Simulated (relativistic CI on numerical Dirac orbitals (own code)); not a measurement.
# P IV (P³⁺): levels and lines

The task is the spectrum of P³⁺: levels, purity of their labels, lifetimes and lines; runs with one setting changed show what the result hangs on.

The numbers are computed with relativistic CI on numerical Dirac orbitals (own code) version 3 (Dirac-Coulomb-Breit CI, KLI orbitals optimised for each configuration, model QED (radiative potential, 1s self-energy scaled to tabulated hydrogen-like ionisation energies), valence Slater integrals scaled by 0.85, P86 correlation energy added to each configuration), except any that are marked as measured or tabulated.

### 1 The system

```
ion                       : P³⁺ (P IV)
nuclear charge            : 15
electrons                 : 12
isotope                   : A = 31
first configuration typed : [Ne] 3s2
```

Outer shells as boxes (Hund's rule):

first configuration typed
```
[Ne] core
3s [↑↓]
```

### 2 CI with the chosen configurations

Input settings:

```ini
atom P  Z=15  charge=3  electrons=12
nucleus A=31  rms_radius_fm=3.1889
hamiltonian dirac-coulomb  breit=on  qed=on  c_scale=1
orbitals kli  potential=per-configuration
slater_scale 0.85
correlation p86
mixing on
configurations
  [Ne] 3s2
  [Ne] 3s 3p
  [Ne] 3p2
  [Ne] 3s 3d
  [Ne] 3d2
  [Ne] 3p 3d
  [Ne] 3s 4s
  [Ne] 3p 4s
  [Ne] 3s 4p
  [Ne] 3s 4d
  [Ne] 3s 4f
  [Ne] 3s 5s
  [Ne] 3d 4s
  [Ne] 3s 5p
  [Ne] 3s 5d
  [Ne] 3s 5f
  [Ne] 4s2
  [Ne] 3s 5g
  [Ne] 3s 6s
  [Ne] 3s 6p
  [Ne] 3s 6d
end
```

Started as:

```bash
$ python run_levels.py task.json out
```

task.json lists these runs, among others, and the program works through them in turn.

### 4 Correlation estimate lda-sx

Changes to the settings of step 2:

```diff
@@ -5,3 +5,3 @@
 slater_scale 0.85
-correlation p86
+correlation lda-sx
 mixing on
```

### 5 Slater integrals scaled by 0.75

Changes to the settings of step 4:

```diff
@@ -4,4 +4,4 @@
 orbitals kli  potential=per-configuration
-slater_scale 0.85
-correlation lda-sx
+slater_scale 0.75
+correlation p86
 mixing on
```

### 6 One common potential

Changes to the settings of step 5:

```diff
@@ -3,4 +3,4 @@
 hamiltonian dirac-coulomb  breit=on  qed=on  c_scale=1
-orbitals kli  potential=per-configuration
-slater_scale 0.75
+orbitals kli  potential=mean
+slater_scale 0.85
 correlation p86
```

### 7 Non-relativistic limit (c × 1000)

Changes to the settings of step 6:

```diff
@@ -2,4 +2,4 @@
 nucleus A=31  rms_radius_fm=3.1889
-hamiltonian dirac-coulomb  breit=on  qed=on  c_scale=1
-orbitals kli  potential=mean
+hamiltonian dirac-coulomb  breit=off  qed=off  c_scale=1000
+orbitals kli  potential=per-configuration
 slater_scale 0.85
```

(Steps that only read results are left out.)

Before running it: what results should come out? Wanted: lowest level; first excitation; lowest level of the other parity; fastest E1 line; ionisation energy; mean error of paired levels.

As calculated:

| run | time | mean size of shift, levels followed (cm⁻¹) | lowest level | ionisation energy (eV) | mean error to measured (cm⁻¹) |
| --- | --- | --- | --- | --- | --- |
| main run | 0.76 s | 0 | 3s2 1S0 | 50.741 | 918 |
| correlation estimate lda-sx | 0.76 s | 364 | 3s2 1S0 | 51.357 | - |
| Slater integrals scaled by 0.75 | 0.76 s | 1059 | 3s2 1S0 | 50.741 | - |
| one common potential | 0.43 s | 77.8 | 3s2 1S0 | - | - |
| non-relativistic limit (c × 1000) | 0.49 s | 1124 | 3s2 1S0 | - | - |

The measured ionisation energy (NIST) is 51.4439 eV.

| quantity | value |
| --- | --- |
| lowest level | 3s2 1S0 |
| first excitation | 3s 3p 3P°0, 66352 cm⁻¹ |
| lowest level of the other parity | 3s 3p 3P°0, 66352 cm⁻¹ |
| levels in the model | 86 |
| fastest E1 line (by rate) to the lowest level among the lowest 80 of 86 levels | 97.77 nm, from 3s 3p 1P°1 |
| ionisation energy | 50.741 eV |
| ionisation energy, measured (NIST) | 51.4439 eV |
| mean error of paired levels | 918 cm⁻¹ over 25 |

3s2 1S0 comes out lowest; its LS label holds 97 % and its jj label 97 %; over the low levels the means are 95 and 79 %, so LS coupling describes them better. The ionisation energy from the two ground configurations alone is 1.4 % below the measured value. Of the changes tried, the run «non-relativistic limit (c × 1000)» moves the low levels most, by 1124 cm⁻¹ on average. The scale of 0.85 was itself chosen against such measured levels. Near neutrality, missing correlation can shift configurations against each other by thousands of cm⁻¹. Lifetimes count radiative decay inside the model alone.

**Sources of the measured values.**

NIST reports: ionisation energy of P³⁺ 51.4439 eV.

Run times: 5 timed runs behind this needed 0.43 to 1.2 s of wall time each (median 0.76 s), on one thread of AMD EPYC 7R43 (Zen 3), where recorded. Some hosts were shared with other jobs, which can slow a run.
